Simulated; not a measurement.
# CH2Ga (doublet): PBE, r2SCAN, PBE0, B3LYP, r2SCANh over vertical spin and charge gaps and displaced geometries, cc-pVDZ

How well do these functionals follow the top wave-function level for CH2Ga (doublet) over vertical spin and charge gaps and displaced geometries?

Program: an electronic-structure code, Gaussian basis. Level of theory: cc-pVDZ, all electrons in the functionals. These are calculated values, not measurements.

Plan: PBE, r2SCAN, PBE0, B3LYP, r2SCANh, at charge 0, doublet; charge 0, quartet; charge 1, singlet; charge 1, triplet; displaced geometry v1; displaced geometry v2 (not every functional at every point).

26 further runs of the same task are left out: 4 for a known fault of the program, 8 that didn't finish, 14 set aside as unsound or not needed.

### 1 The system

The geometry is a PBE0/def2-TZVP stationary point (not a proven minimum). No spin-orbit coupling is included. The filled d shell of Ga may be among the frozen orbitals whatever the setting's name suggests; the logs give the count.

4 atoms, charge 0, spin multiplicity 2.

Atoms are counted from 1 here; the program's logs count them from 0.

Bond lengths: C1–Ga2 2.015 Å, C1–H3 1.094 Å, C1–H4 1.094 Å. Angles: Ga2–C1–H3 124.7°, Ga2–C1–H4 124.7°, H3–C1–H4 110.7°.

No dispersion term is added. B3LYP takes the VWN-RPA correlation.

The geometry shown and the zero of energy belong to the point charge 0, doublet. The yardstick, UCCSDT(Q), and other wave-function levels (R restricted, U unrestricted, valence and pair active spaces) come from earlier runs.

### 2 PBE, charge 0, doublet

Contents of in.yaml:

```yaml
crystal:
  periodic: [false, false, false]
  atoms:
    - {symbol: C, position_ang: [0.000000, 0.000000, 1.662466]}
    - {symbol: Ga, position_ang: [0.000000, 0.000000, -0.352437]}
    - {symbol: H, position_ang: [0.000000, -0.899709, 2.284663]}
    - {symbol: H, position_ang: [0.000000, 0.899710, 2.284663]}
basis:
  gaussian: {orbitals: cc-pVDZ}
magnetization: {spin_polarized: true, initial_magnetization: 1}
hamiltonian: {xc: {name: PBE}}
output: {orbitals: {seedname: orbitals}}
```

Started as:

```bash
$ dft run in.yaml --threads 1 --pin off --events-out ev --progress --plain --max-ram 2393MiB
```

Output, cut to the lines that bear on the results:

```text
Functional definition: PBE
  name "PBE"
  cite "Perdew, Burke & Ernzerhof, Phys. Rev. Lett. 77, 3865 (1996) doi:10.1103/PhysRevLett.77.3865"
  parent pbe
[...]
674 factors; their error is unknown
[...]
mean field -53434.93105093 eV, -1963.6974966244 hartree, gradient 2.6e-5 eV, S^2 0.753487; 3 other end points of the search recorded, 0 dependent functions left out
reference -53434.93108040 eV, -1963.6974977074 hartree; 20, 19 occupied and 31, 32 virtual orbitals, 674 factors
Total energy: -53434.93108040 eV, -1963.6974977074 hartree
```

It took 6 s on 1 thread of Arm Neoverse N1, shared host.

From the report: ⟨S²⟩ of the determinant 0.753 (pure doublet: 0.75).

### 3 PBE, charge 0, quartet

in.yaml, as its differences from that of step 2:

```diff
@@ -9,3 +9,3 @@
   gaussian: {orbitals: cc-pVDZ}
-magnetization: {spin_polarized: true, initial_magnetization: 1}
+magnetization: {spin_polarized: true, initial_magnetization: 3}
 hamiltonian: {xc: {name: PBE}}
```

The command is unchanged.

Output, cut to the lines that bear on the results:

```text
Functional definition: PBE
  name "PBE"
  cite "Perdew, Burke & Ernzerhof, Phys. Rev. Lett. 77, 3865 (1996) doi:10.1103/PhysRevLett.77.3865"
  parent pbe
[...]
674 factors; their error is unknown
[...]
mean field -53432.62045242 eV, -1963.6125836957 hartree, gradient 5.2e-5 eV, S^2 3.754556; 3 other end points of the search recorded, 0 dependent functions left out
reference -53432.62048621 eV, -1963.6125849371 hartree; 21, 18 occupied and 30, 33 virtual orbitals, 674 factors
Total energy: -53432.62048621 eV, -1963.6125849371 hartree
```

It took 4.4 s on 1 thread of Arm Neoverse N1, shared host.

From the report: ⟨S²⟩ of the determinant 3.755 (pure quartet: 3.75).

From charge 0, doublet: +222.9 kJ/mol.

### 4 PBE, charge 1, singlet

in.yaml, as its differences from that of step 3:

```diff
@@ -9,3 +9,4 @@
   gaussian: {orbitals: cc-pVDZ}
-magnetization: {spin_polarized: true, initial_magnetization: 3}
+total_charge: 1
+magnetization: {spin_polarized: true, initial_magnetization: 0}
 hamiltonian: {xc: {name: PBE}}
```

Same command.

Output, cut to the lines that bear on the results:

```text
Functional definition: PBE
  name "PBE"
  cite "Perdew, Burke & Ernzerhof, Phys. Rev. Lett. 77, 3865 (1996) doi:10.1103/PhysRevLett.77.3865"
  parent pbe
[...]
674 factors; their error is unknown
[...]
mean field -53426.54277340 eV, -1963.3892331111 hartree, gradient 4.3e-6 eV, S^2 0.947341; 17 other end points of the search recorded, 0 dependent functions left out
reference -53426.54280522 eV, -1963.3892342803 hartree; 19, 19 occupied and 32, 32 virtual orbitals, 674 factors
Total energy: -53426.54280522 eV, -1963.3892342803 hartree
```

It took 26 s on 1 thread of Arm Neoverse N1, shared host.

From the report: ⟨S²⟩ of the determinant 0.947 (pure singlet: 0.00). The determinant is far from a pure spin state, so its energy mixes those of several spin states (harmless only where they are near-degenerate, as at dissociation).

From charge 0, doublet: +809.3 kJ/mol.

### 5 PBE, charge 1, triplet

in.yaml, as its differences from that of step 4:

```diff
@@ -10,3 +10,3 @@
 total_charge: 1
-magnetization: {spin_polarized: true, initial_magnetization: 0}
+magnetization: {spin_polarized: true, initial_magnetization: 2}
 hamiltonian: {xc: {name: PBE}}
```

The command is unchanged.

Output, cut to the lines that bear on the results:

```text
Functional definition: PBE
  name "PBE"
  cite "Perdew, Burke & Ernzerhof, Phys. Rev. Lett. 77, 3865 (1996) doi:10.1103/PhysRevLett.77.3865"
  parent pbe
[...]
674 factors; their error is unknown
[...]
mean field -53426.80348210 eV, -1963.3988139789 hartree, gradient 2.6e-5 eV, S^2 2.006445; 0 other end points of the search recorded, 0 dependent functions left out
reference -53426.80351585 eV, -1963.3988152192 hartree; 20, 18 occupied and 31, 33 virtual orbitals, 674 factors
Total energy: -53426.80351585 eV, -1963.3988152192 hartree
```

It took 1.9 s on 1 thread of Arm Neoverse N1, shared host.

From the report: ⟨S²⟩ of the determinant 2.006 (pure triplet: 2.00).

From charge 0, doublet: +784.2 kJ/mol.

### 6 PBE, displaced geometry v1

Contents of in.yaml:

```yaml
crystal:
  periodic: [false, false, false]
  atoms:
    - {symbol: C, position_ang: [0.000796, 0.013156, 1.672686]}
    - {symbol: Ga, position_ang: [-0.000037, -0.002987, -0.353370]}
    - {symbol: H, position_ang: [0.047927, -0.843386, 2.241117]}
    - {symbol: H, position_ang: [-0.054850, 0.893219, 2.270920]}
basis:
  gaussian: {orbitals: cc-pVDZ}
magnetization: {spin_polarized: true, initial_magnetization: 1}
hamiltonian: {xc: {name: PBE}}
output: {orbitals: {seedname: orbitals}}
```

The command is unchanged.

Output, cut to the lines that bear on the results:

```text
Functional definition: PBE
  name "PBE"
  cite "Perdew, Burke & Ernzerhof, Phys. Rev. Lett. 77, 3865 (1996) doi:10.1103/PhysRevLett.77.3865"
  parent pbe
[...]
674 factors; their error is unknown
[...]
mean field -53434.77588914 eV, -1963.6917945339 hartree, gradient 4.6e-5 eV, S^2 0.753349; 3 other end points of the search recorded, 0 dependent functions left out
reference -53434.77591869 eV, -1963.6917956200 hartree; 20, 19 occupied and 31, 32 virtual orbitals, 674 factors
Total energy: -53434.77591869 eV, -1963.6917956200 hartree
```

Run time: 2.6 s. Hardware: 1 thread of Arm Neoverse N1, shared host.

From the report: ⟨S²⟩ of the determinant 0.753 (pure doublet: 0.75).

From charge 0, doublet: +15.0 kJ/mol.

### 7 PBE, displaced geometry v2

Contents of in.yaml:

```yaml
crystal:
  periodic: [false, false, false]
  atoms:
    - {symbol: C, position_ang: [0.138385, -0.005727, 1.652512]}
    - {symbol: Ga, position_ang: [-0.026489, 0.002647, -0.350797]}
    - {symbol: H, position_ang: [0.050131, -0.929486, 2.278123]}
    - {symbol: H, position_ang: [0.133240, 0.814663, 2.296337]}
basis:
  gaussian: {orbitals: cc-pVDZ}
magnetization: {spin_polarized: true, initial_magnetization: 1}
hamiltonian: {xc: {name: PBE}}
output: {orbitals: {seedname: orbitals}}
```

Same command.

Output, cut to the lines that bear on the results:

```text
Functional definition: PBE
  name "PBE"
  cite "Perdew, Burke & Ernzerhof, Phys. Rev. Lett. 77, 3865 (1996) doi:10.1103/PhysRevLett.77.3865"
  parent pbe
[...]
674 factors; their error is unknown
[...]
mean field -53434.84596369 eV, -1963.6943697261 hartree, gradient 2.4e-5 eV, S^2 0.754376; 3 other end points of the search recorded, 0 dependent functions left out
reference -53434.84599297 eV, -1963.6943708020 hartree; 20, 19 occupied and 31, 32 virtual orbitals, 674 factors
Total energy: -53434.84599297 eV, -1963.6943708020 hartree
```

Run time: 3.2 s. Hardware: 1 thread of Arm Neoverse N1, shared host.

From the report: ⟨S²⟩ of the determinant 0.754 (pure doublet: 0.75).

From charge 0, doublet: +8.2 kJ/mol.

### 8 r2SCAN, charge 0, doublet

Contents of in.yaml:

```yaml
crystal:
  periodic: [false, false, false]
  atoms:
    - {symbol: C, position_ang: [0.000000, 0.000000, 1.662466]}
    - {symbol: Ga, position_ang: [0.000000, 0.000000, -0.352437]}
    - {symbol: H, position_ang: [0.000000, -0.899709, 2.284663]}
    - {symbol: H, position_ang: [0.000000, 0.899710, 2.284663]}
basis:
  gaussian: {orbitals: cc-pVDZ}
magnetization: {spin_polarized: true, initial_magnetization: 1}
hamiltonian: {xc: {name: r2SCAN}}
```

The command is unchanged.

Output, cut to the lines that bear on the results:

```text
Functional definition: r2SCAN
  name "r2SCAN"
  cite "Furness, Kaplan, Ning, Perdew & Sun, J. Phys. Chem. Lett. 11, 8208 (2020) doi:10.1021/acs.jpclett.0c02405"
  cite "Furness, Kaplan, Ning, Perdew & Sun, J. Phys. Chem. Lett. 11, 9248 (2020) doi:10.1021/acs.jpclett.0c03077"
  parent r2scan
[...]
674 factors; their error is unknown
[...]
mean field -53443.36311204 eV, -1964.0073691550 hartree, gradient 1.6e-5 eV, S^2 0.756232; 5 other end points of the search recorded, 0 dependent functions left out
reference -53443.36312303 eV, -1964.0073695588 hartree; 20, 19 occupied and 31, 32 virtual orbitals, 674 factors
Total energy: -53443.36312303 eV, -1964.0073695588 hartree
```

Wall time 17 s (1 thread of Arm Neoverse N1, shared host).

From the report: ⟨S²⟩ of the determinant 0.756 (pure doublet: 0.75).

### 9 r2SCAN, charge 0, quartet

in.yaml, as its differences from that of step 8:

```diff
@@ -9,3 +9,3 @@
   gaussian: {orbitals: cc-pVDZ}
-magnetization: {spin_polarized: true, initial_magnetization: 1}
+magnetization: {spin_polarized: true, initial_magnetization: 3}
 hamiltonian: {xc: {name: r2SCAN}}
```

The command is unchanged.

Output, cut to the lines that bear on the results:

```text
Functional definition: r2SCAN
  name "r2SCAN"
  cite "Furness, Kaplan, Ning, Perdew & Sun, J. Phys. Chem. Lett. 11, 8208 (2020) doi:10.1021/acs.jpclett.0c02405"
  cite "Furness, Kaplan, Ning, Perdew & Sun, J. Phys. Chem. Lett. 11, 9248 (2020) doi:10.1021/acs.jpclett.0c03077"
  parent r2scan
[...]
674 factors; their error is unknown
[...]
mean field -53441.24087522 eV, -1963.9293783903 hartree, gradient 1.2e-5 eV, S^2 3.760042; 4 other end points of the search recorded, 0 dependent functions left out
reference -53441.24088727 eV, -1963.9293788331 hartree; 21, 18 occupied and 30, 33 virtual orbitals, 674 factors
Total energy: -53441.24088727 eV, -1963.9293788331 hartree
```

Wall time 14 s (1 thread of Arm Neoverse N1, shared host).

From the report: ⟨S²⟩ of the determinant 3.760 (pure quartet: 3.75).

From charge 0, doublet: +204.8 kJ/mol.

### 10 r2SCAN, charge 1, singlet

in.yaml, as its differences from that of step 9:

```diff
@@ -9,3 +9,4 @@
   gaussian: {orbitals: cc-pVDZ}
-magnetization: {spin_polarized: true, initial_magnetization: 3}
+total_charge: 1
+magnetization: {spin_polarized: true, initial_magnetization: 0}
 hamiltonian: {xc: {name: r2SCAN}}
```

The command is unchanged.

Output, cut to the lines that bear on the results:

```text
Functional definition: r2SCAN
  name "r2SCAN"
  cite "Furness, Kaplan, Ning, Perdew & Sun, J. Phys. Chem. Lett. 11, 8208 (2020) doi:10.1021/acs.jpclett.0c02405"
  cite "Furness, Kaplan, Ning, Perdew & Sun, J. Phys. Chem. Lett. 11, 9248 (2020) doi:10.1021/acs.jpclett.0c03077"
  parent r2scan
[...]
674 factors; their error is unknown
[...]
mean field -53434.98136860 eV, -1963.6993457647 hartree, gradient 1.8e-6 eV, S^2 1.011221; 8 other end points of the search recorded, 0 dependent functions left out
reference -53434.98138083 eV, -1963.6993462141 hartree; 19, 19 occupied and 32, 32 virtual orbitals, 674 factors
Total energy: -53434.98138083 eV, -1963.6993462141 hartree
```

It took 41 s on 1 thread of Arm Neoverse N1, shared host.

From the report: ⟨S²⟩ of the determinant 1.011 (pure singlet: 0.00). The determinant is far from a pure spin state, so its energy mixes those of several spin states (harmless only where they are near-degenerate, as at dissociation).

From charge 0, doublet: +808.7 kJ/mol.

### 11 r2SCAN, charge 1, triplet

in.yaml, as its differences from that of step 10:

```diff
@@ -10,3 +10,4 @@
 total_charge: 1
-magnetization: {spin_polarized: true, initial_magnetization: 0}
+magnetization: {spin_polarized: true, initial_magnetization: 2}
 hamiltonian: {xc: {name: r2SCAN}}
+output: {forces: true}
```

The command is unchanged.

Output:

```text
Functional definition: r2SCAN
  name "r2SCAN"
  cite "Furness, Kaplan, Ning, Perdew & Sun, J. Phys. Chem. Lett. 11, 8208 (2020) doi:10.1021/acs.jpclett.0c02405"
  cite "Furness, Kaplan, Ning, Perdew & Sun, J. Phys. Chem. Lett. 11, 9248 (2020) doi:10.1021/acs.jpclett.0c03077"
  parent r2scan
  parameter k0 = 0.174
  parameter k1 = 0.065
  parameter a1 = 4.9479
  exchange = r2scan_x(k0 = k0, k1 = k1, a1 = a1)
  correlation = r2scan_c
674 factors; their error is unknown
mean field evaluation 1: about -53422.3153 eV, gradient 4.5e1 eV
mean field evaluation 2: about -53347.5072 eV, gradient 8.7e1 eV
mean field evaluation 4: about -53434.9870 eV, gradient 5.6e0 eV
mean field evaluation 8: about -53435.2731 eV, gradient 1.3e-1 eV
mean field evaluation 16: about -53435.2584 eV, gradient 9.8e-6 eV
mean field -53435.25840177 eV, -1963.7095265459 hartree, gradient 1.3e-5 eV, S^2 2.015522; 0 other end points of the search recorded, 0 dependent functions left out
the calculation of the forces begins
reference -53435.25841386 eV, -1963.7095269903 hartree; 20, 18 occupied and 31, 33 virtual orbitals, 674 factors
Total energy: -53435.25841386 eV, -1963.7095269903 hartree
Atom 0 at     0.000000     0.000000     1.662466 Å, force     0.000000    -0.000000     0.233064 eV/Å
Atom 1 at     0.000000     0.000000    -0.352437 Å, force    -0.000000    -0.000000     0.705039 eV/Å
Atom 2 at     0.000000    -0.899709     2.284663 Å, force    -0.000000    -0.649689    -0.469051 eV/Å
Atom 3 at     0.000000     0.899710     2.284663 Å, force    -0.000000     0.649689    -0.469051 eV/Å
Dipole moment:    -0.000000     0.000000     0.063329 e Å
```

It took 7 s on 1 thread of Arm Neoverse N1, shared host.

From the report: ⟨S²⟩ of the determinant 2.016 (pure triplet: 2.00).

From charge 0, doublet: +782.0 kJ/mol.

(Part 1 of 3 ends here.)
